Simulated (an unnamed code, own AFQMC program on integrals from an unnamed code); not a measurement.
# The silver atom (quartet): quantum Monte Carlo beside coupled cluster as a fragment species, def2-TZVP

Aim: compute the silver atom (quartet) with auxiliary-field quantum Monte Carlo on the same integrals as coupled cluster, and set the energies side by side.

Method: def2-TZVP, frozen cores; program: unnamed code, Gaussian basis, and an in-house AFQMC program on its integrals; all values are calculated.

Plan: PBE (unrestricted); r2SCAN (unrestricted); CCSD(T) on UHF; PBE0 (unrestricted); B3LYP (unrestricted); wB97M-V (unrestricted); B2PLYP (unrestricted); CCSDT(Q) on UHF; CCSD(T) on UHF; CCSD(T) on UHF; Phaseless AFQMC, CISD trial on UHF; Phaseless AFQMC, single-determinant trial on UHF; Free-projection AFQMC, CISD trial on UHF.

## Step 1: The atom

A free atom, in its lowest state of this spin that the program finds. No spin-orbit coupling is included. Elements past krypton take def2 core potentials.

1 atom, charge 0, spin multiplicity 4.

## Step 2: PBE (unrestricted)

File in.yaml:

```yaml
crystal:
  periodic: [false, false, false]
  atoms:
    - {symbol: Ag, position_ang: [1.763000, -0.799200, 0.782700]}
basis:
  gaussian: {orbitals: def2-TZVP}
magnetization: {spin_polarized: true, initial_magnetization: 3}
hamiltonian: {xc: {name: PBE}}
output: {orbitals: {seedname: orbitals}}
```

On the command line:

```console
$ dft run in.yaml --threads 1 --pin off --events-out ev --progress --plain --max-ram 5632MiB --backend cpu
```

The program printed:

```text
Functional definition: PBE
  name "PBE"
  cite "Perdew, Burke & Ernzerhof, Phys. Rev. Lett. 77, 3865 (1996) doi:10.1103/PhysRevLett.77.3865"
  parent pbe
  parameter kappa = 0.804
  parameter beta = 0.06672455060314922
  exchange = pbe_x(kappa = kappa, mu = beta*pi^2/3)
  correlation = pbe_c(beta = beta)
344 factors; their error is unknown
mean field evaluation 1: about -3991.6472 eV, gradient 7.2e0 eV
mean field evaluation 2: about -3991.3809 eV, gradient 1.3e1 eV
mean field evaluation 4: about -3991.9202 eV, gradient 4.8e0 eV
mean field evaluation 8: about -3992.0937 eV, gradient 4.1e0 eV
mean field evaluation 16: about -3992.1455 eV, gradient 1.0e-5 eV
mean field evaluation 32: about -3991.8655 eV, gradient 8.1e0 eV
mean field evaluation 64: about -3991.8644 eV, gradient 2.2e0 eV
mean field evaluation 96: about -3991.7840 eV, gradient 8.3e-5 eV
mean field evaluation 128: about -3991.9542 eV, gradient 2.3e0 eV
mean field evaluation 160: about -3991.8592 eV, gradient 6.5e0 eV
mean field evaluation 192: about -3992.1152 eV, gradient 1.6e0 eV
mean field -3992.14546788 eV, -146.7086399712 hartree, gradient 8.0e-6 eV, S^2 3.750808; 16 other end points of the search recorded, 0 dependent functions left out
reference -3992.14549847 eV, -146.7086410952 hartree; 11, 8 occupied and 29, 32 virtual orbitals, 344 factors
Total energy: -3992.14549847 eV, -146.7086410952 hartree
```

It took 6 s on 1 thread of AMD EPYC 7R13 (Zen 3), shared host; peak memory 1.7 GiB.

From the report: ⟨S²⟩ of the determinant 3.751 (pure quartet: 3.75).

## Step 3: r2SCAN (unrestricted)

in.yaml: that of step 2 with these lines changed.

```diff
@@ -7,3 +7,2 @@
 magnetization: {spin_polarized: true, initial_magnetization: 3}
-hamiltonian: {xc: {name: PBE}}
-output: {orbitals: {seedname: orbitals}}
+hamiltonian: {xc: {name: r2SCAN}}
```

The command is unchanged.

The program printed, cut to the lines that bear on the results:

```text
Functional definition: r2SCAN
  name "r2SCAN"
  cite "Furness, Kaplan, Ning, Perdew & Sun, J. Phys. Chem. Lett. 11, 8208 (2020) doi:10.1021/acs.jpclett.0c02405"
  cite "Furness, Kaplan, Ning, Perdew & Sun, J. Phys. Chem. Lett. 11, 9248 (2020) doi:10.1021/acs.jpclett.0c03077"
  parent r2scan
[...]
344 factors; their error is unknown
[...]
mean field -3993.33705974 eV, -146.7524301644 hartree, gradient 4.3e-6 eV, S^2 3.752006; 11 other end points of the search recorded, 0 dependent functions left out
reference -3993.33707477 eV, -146.7524307168 hartree; 11, 8 occupied and 29, 32 virtual orbitals, 344 factors
Total energy: -3993.33707477 eV, -146.7524307168 hartree
```

Wall time 9 s (1 thread of AMD EPYC 7R13 (Zen 3), shared host); peak memory 1.7 GiB.

From the report: ⟨S²⟩ of the determinant 3.752 (pure quartet: 3.75).

## Step 4: CCSD(T) on UHF

in.yaml: that of step 3 with these lines changed.

```diff
@@ -7,2 +7,2 @@
 magnetization: {spin_polarized: true, initial_magnetization: 3}
-hamiltonian: {xc: {name: r2SCAN}}
+correlation: {method: ccsd_t, electrons: outside_noble_gas, hamiltonian_folder: ham}
```

On the command line:

```console
$ dft run in.yaml --threads 1 --pin off --events-out ev --progress --plain --max-ram 16896MiB --backend cuda --devices 0, --max-vram 18GiB
```

The program printed, cut to the lines that bear on the results:

```text
Functional definition: HF
  name "HF"
  cite "Fock, Z. Phys. 61, 126 (1930) doi:10.1007/BF01340294"
  parent pbe
[...]
266 factors; integrals over basis functions are off by at most 2.7e-4 eV
[...]
mean field -3970.20222559 eV, -145.9022406907 hartree, gradient 4.6e-6 eV, S^2 3.752505; 15 other end points of the search recorded, 0 dependent functions left out
determinant -3970.20222559 eV, -145.9022406907 hartree, with singles and doubles -3976.52043549 eV, -146.1344306218 hartree
determinant -3970.10606538 eV, -145.8987068680 hartree, with singles and doubles -3976.43856198 eV, -146.1314218259 hartree
determinant -3969.80678494 eV, -145.8877085147 hartree, with singles and doubles -3976.14557818 eV, -146.1206548697 hartree
determinant -3970.20222559 eV, -145.9022406907 hartree, with singles and doubles -3976.52447373 eV, -146.1345790246 hartree
determinant -3970.10606538 eV, -145.8987068680 hartree, with singles and doubles -3976.44365341 eV, -146.1316089326 hartree
determinant -3969.80678494 eV, -145.8877085147 hartree, with singles and doubles -3976.15132090 eV, -146.1208659109 hartree
4 core orbitals not correlated: weight in the atoms' cores, before any rotation towards them, 0.999 or more for the frozen orbitals, at most 0.000 for the correlated occupied ones
reference -3970.20222559 eV, -145.9022406907 hartree; 7, 4 occupied and 29, 32 virtual orbitals, 266 factors
second order -6.40709228 eV of doubles, -0.00000000 eV of singles
cycle   1  -6.32224655 eV  change    1.6e-6 eV  update   2.6e-6
perturbative correction -0.08446780 eV, -0.0031041344 hartree
Total energy: -3976.60893994 eV, -146.1376831003 hartree
```

It took 18 s on 1 × NVIDIA H100 80GB HBM3 with 1 thread of AMD EPYC 7R13 (Zen 3), shared host; peak host memory 1.7 GiB.

From the report: ⟨S²⟩ of the determinant 3.753 (pure quartet: 3.75); correlation -6.4067 eV; T1 0.009; largest double amplitude 0.04.

This run also writes the integrals to the folder ham.

## Step 5: PBE0 (unrestricted)

File in.yaml:

```yaml
crystal:
  periodic: [false, false, false]
  atoms:
    - {symbol: Ag, position_ang: [1.763000, -0.799200, 0.782700]}
basis:
  gaussian: {orbitals: def2-TZVP}
magnetization: {spin_polarized: true, initial_magnetization: 3}
hamiltonian: {xc: {name: PBE0}}
output: {orbitals: {seedname: orbitals}}
```

On the command line:

```console
$ dft run in.yaml --threads 1 --pin off --events-out ev --progress --plain --max-ram 5632MiB --backend cpu
```

The program printed, cut to the lines that bear on the results:

```text
Functional definition: PBE0
  name "PBE0"
  cite "Adamo & Barone, J. Chem. Phys. 110, 6158 (1999) doi:10.1063/1.478522"
  cite "Perdew, Burke & Ernzerhof, Phys. Rev. Lett. 77, 3865 (1996) doi:10.1103/PhysRevLett.77.3865"
  parent pbe
[...]
266 factors; integrals over basis functions are off by at most 2.7e-4 eV
[...]
mean field -3991.89777931 eV, -146.6995375841 hartree, gradient 5.5e-6 eV, S^2 3.750991; 12 other end points of the search recorded, 0 dependent functions left out
reference -3991.89780216 eV, -146.6995384239 hartree; 11, 8 occupied and 29, 32 virtual orbitals, 266 factors
Total energy: -3991.89780216 eV, -146.6995384239 hartree
```

Run time: 4.3 s. Hardware: 1 thread of AMD EPYC 7R13 (Zen 3), shared host; peak memory 1.7 GiB.

From the report: ⟨S²⟩ of the determinant 3.751 (pure quartet: 3.75).

## Step 6: B3LYP (unrestricted)

in.yaml: that of step 5 with these lines changed.

```diff
@@ -7,3 +7,2 @@
 magnetization: {spin_polarized: true, initial_magnetization: 3}
-hamiltonian: {xc: {name: PBE0}}
-output: {orbitals: {seedname: orbitals}}
+hamiltonian: {xc: {name: B3LYP}}
```

Launched as before.

The program printed, cut to the lines that bear on the results:

```text
Functional definition: B3LYP
  name "B3LYP"
  cite "Stephens, Devlin, Chabalowski & Frisch, J. Phys. Chem. 98, 11623 (1994) doi:10.1021/j100096a001"
  cite "Becke, Phys. Rev. A 38, 3098 (1988) doi:10.1103/PhysRevA.38.3098"
  cite "Lee, Yang & Parr, Phys. Rev. B 37, 785 (1988) doi:10.1103/PhysRevB.37.785"
  cite "Vosko, Wilk & Nusair, Can. J. Phys. 58, 1200 (1980) doi:10.1139/p80-159"
[...]
349 factors; their error is unknown
[...]
mean field -3993.44269556 eV, -146.7563122090 hartree, gradient 7.8e-6 eV, S^2 3.750491; 12 other end points of the search recorded, 0 dependent functions left out
reference -3993.44285484 eV, -146.7563180624 hartree; 11, 8 occupied and 29, 32 virtual orbitals, 349 factors
Total energy: -3993.44285484 eV, -146.7563180624 hartree
```

Wall time 4.3 s (1 thread of AMD EPYC 7R13 (Zen 3), shared host); peak memory 1.7 GiB.

From the report: ⟨S²⟩ of the determinant 3.750 (pure quartet: 3.75).

## Step 7: wB97M-V (unrestricted)

in.yaml: that of step 6 with these lines changed.

```diff
@@ -7,2 +7,3 @@
 magnetization: {spin_polarized: true, initial_magnetization: 3}
-hamiltonian: {xc: {name: B3LYP}}
+hamiltonian: {xc: {name: wB97M-V}}
+output: {orbitals: {seedname: orbitals}}
```

Launched as before.

The program printed, cut to the lines that bear on the results:

```text
Functional definition: wB97M-V
  name "wB97M-V"
  cite "Mardirossian & Head-Gordon, J. Chem. Phys. 144, 214110 (2016) doi:10.1063/1.4952647"
  cite "Becke, J. Chem. Phys. 107, 8554 (1997) doi:10.1063/1.475007"
  cite "Vydrov & Van Voorhis, J. Chem. Phys. 133, 244103 (2010) doi:10.1063/1.3521275"
  # Of w^i u^j: cxij and so on, Table III.
[...]
  gx(w, u) = 1 - cx + cx01*u + cx10*w
  gss(w, u) = css00 + css04*u^4 + css10*w + css20*w^2 + css43*w^4*u^3
  gos(w, u) = cos00 + cos10*w + (cos20 + cos21*u)*w^2 + (cos60 + cos61*u)*w^6
[...]
      + integral(e_c_pw_mod_opposite_spin*gos(b97_w_opposite, b97_u_opposite)) + vv10(b, c)
344 factors; their error is unknown
69 factors; integrals over basis functions are off by at most 2.3e-5 eV
[...]
mean field -3990.05651106 eV, -146.6318722239 hartree, gradient 1.1e-5 eV, S^2 3.750600; 6 other end points of the search recorded, 0 dependent functions left out
reference -3990.05653902 eV, -146.6318732516 hartree; 11, 8 occupied and 29, 32 virtual orbitals, 344 factors
Total energy: -3990.05653902 eV, -146.6318732516 hartree
```

Wall time 8.5 s (1 thread of AMD EPYC 7R13 (Zen 3), shared host); peak memory 1.7 GiB.

From the report: ⟨S²⟩ of the determinant 3.751 (pure quartet: 3.75).

## Step 8: B2PLYP (unrestricted)

in.yaml: that of step 7 with these lines changed.

```diff
@@ -7,3 +7,3 @@
 magnetization: {spin_polarized: true, initial_magnetization: 3}
-hamiltonian: {xc: {name: wB97M-V}}
-output: {orbitals: {seedname: orbitals}}
+hamiltonian: {xc: {name: B2PLYP}}
+correlation: {electrons: outside_noble_gas}
```

The command is unchanged.

The program printed, cut to the lines that bear on the results:

```text
Functional definition: B2PLYP
  name "B2PLYP"
  cite "Grimme, J. Chem. Phys. 124, 034108 (2006) doi:10.1063/1.2148954"
  cite "Becke, Phys. Rev. A 38, 3098 (1988) doi:10.1103/PhysRevA.38.3098"
  cite "Lee, Yang & Parr, Phys. Rev. B 37, 785 (1988) doi:10.1103/PhysRevB.37.785"
[...]
266 factors; integrals over basis functions are off by at most 2.7e-4 eV
[...]
mean field -3984.62103788 eV, -146.4321222688 hartree, gradient 6.7e-6 eV, S^2 3.750967; 8 other end points of the search recorded, 0 dependent functions left out
4 core orbitals not correlated: weight in the atoms' cores, before any rotation towards them, 1.000 or more for the frozen orbitals, at most 0.000 for the correlated occupied ones
reference -3984.62113688 eV, -146.4321259071 hartree; 7, 4 occupied and 29, 32 virtual orbitals, 266 factors
second order -7.39153358 eV of doubles, -0.00000000 eV of singles
Total energy: -3986.61685095 eV, -146.5054670463 hartree
```

It took 3.4 s on 1 thread of AMD EPYC 7R13 (Zen 3), shared host; peak memory 1.7 GiB.

From the report: ⟨S²⟩ of the determinant 3.751 (pure quartet: 3.75).

## Step 9: CCSDT(Q) on UHF

in.yaml: that of step 8 with these lines changed.

```diff
@@ -7,3 +7,2 @@
 magnetization: {spin_polarized: true, initial_magnetization: 3}
-hamiltonian: {xc: {name: B2PLYP}}
-correlation: {electrons: outside_noble_gas}
+correlation: {method: ccsdt_q, electrons: outside_noble_gas}
```

On the command line:

```console
$ dft run in.yaml --threads 1 --pin off --events-out ev --progress --plain --max-ram 16896MiB --backend cuda --devices 0, --max-vram 18GiB
```

The program printed, cut to the lines that bear on the results:

```text
Functional definition: HF
  name "HF"
  cite "Fock, Z. Phys. 61, 126 (1930) doi:10.1007/BF01340294"
  parent pbe
[...]
374 factors; integrals over basis functions are off by at most 4.3e-8 eV
[...]
mean field -3970.20223117 eV, -145.9022408959 hartree, gradient 3.2e-6 eV, S^2 3.752505; 15 other end points of the search recorded, 0 dependent functions left out
determinant -3970.20223117 eV, -145.9022408959 hartree, with singles and doubles -3976.52044070 eV, -146.1344308135 hartree
determinant -3970.10607102 eV, -145.8987070755 hartree, with singles and doubles -3976.43856727 eV, -146.1314220202 hartree
determinant -3969.80679083 eV, -145.8877087314 hartree, with singles and doubles -3976.14558384 eV, -146.1206550777 hartree
determinant -3970.20223117 eV, -145.9022408959 hartree, with singles and doubles -3976.52447912 eV, -146.1345792227 hartree
determinant -3970.10607102 eV, -145.8987070755 hartree, with singles and doubles -3976.44365877 eV, -146.1316091296 hartree
determinant -3969.80679083 eV, -145.8877087314 hartree, with singles and doubles -3976.15132653 eV, -146.1208661179 hartree
4 core orbitals not correlated: weight in the atoms' cores, before any rotation towards them, 0.999 or more for the frozen orbitals, at most 0.000 for the correlated occupied ones
reference -3970.20223117 eV, -145.9022408959 hartree; 7, 4 occupied and 29, 32 virtual orbitals, 374 factors
second order -6.40709416 eV of doubles, -0.00000000 eV of singles
cycle   1  -6.23350685 eV  change    1.7e-1 eV  update   4.2e-2
[...]
cycle  23  -6.45074450 eV  change   -4.5e-7 eV  update   1.7e-7
perturbative correction -0.01283843 eV, -0.0004718036 hartree
Total energy: -3976.66581410 eV, -146.1397731873 hartree
```

Run time: 26 s. Hardware: 1 × NVIDIA H100 80GB HBM3 with 1 thread of AMD EPYC 7R13 (Zen 3), shared host; peak host memory 1.7 GiB.

From the report: ⟨S²⟩ of the determinant 3.753 (pure quartet: 3.75); correlation -6.4636 eV; T1 0.009; largest double amplitude 0.25.

(Continued in part 2 of 2.)
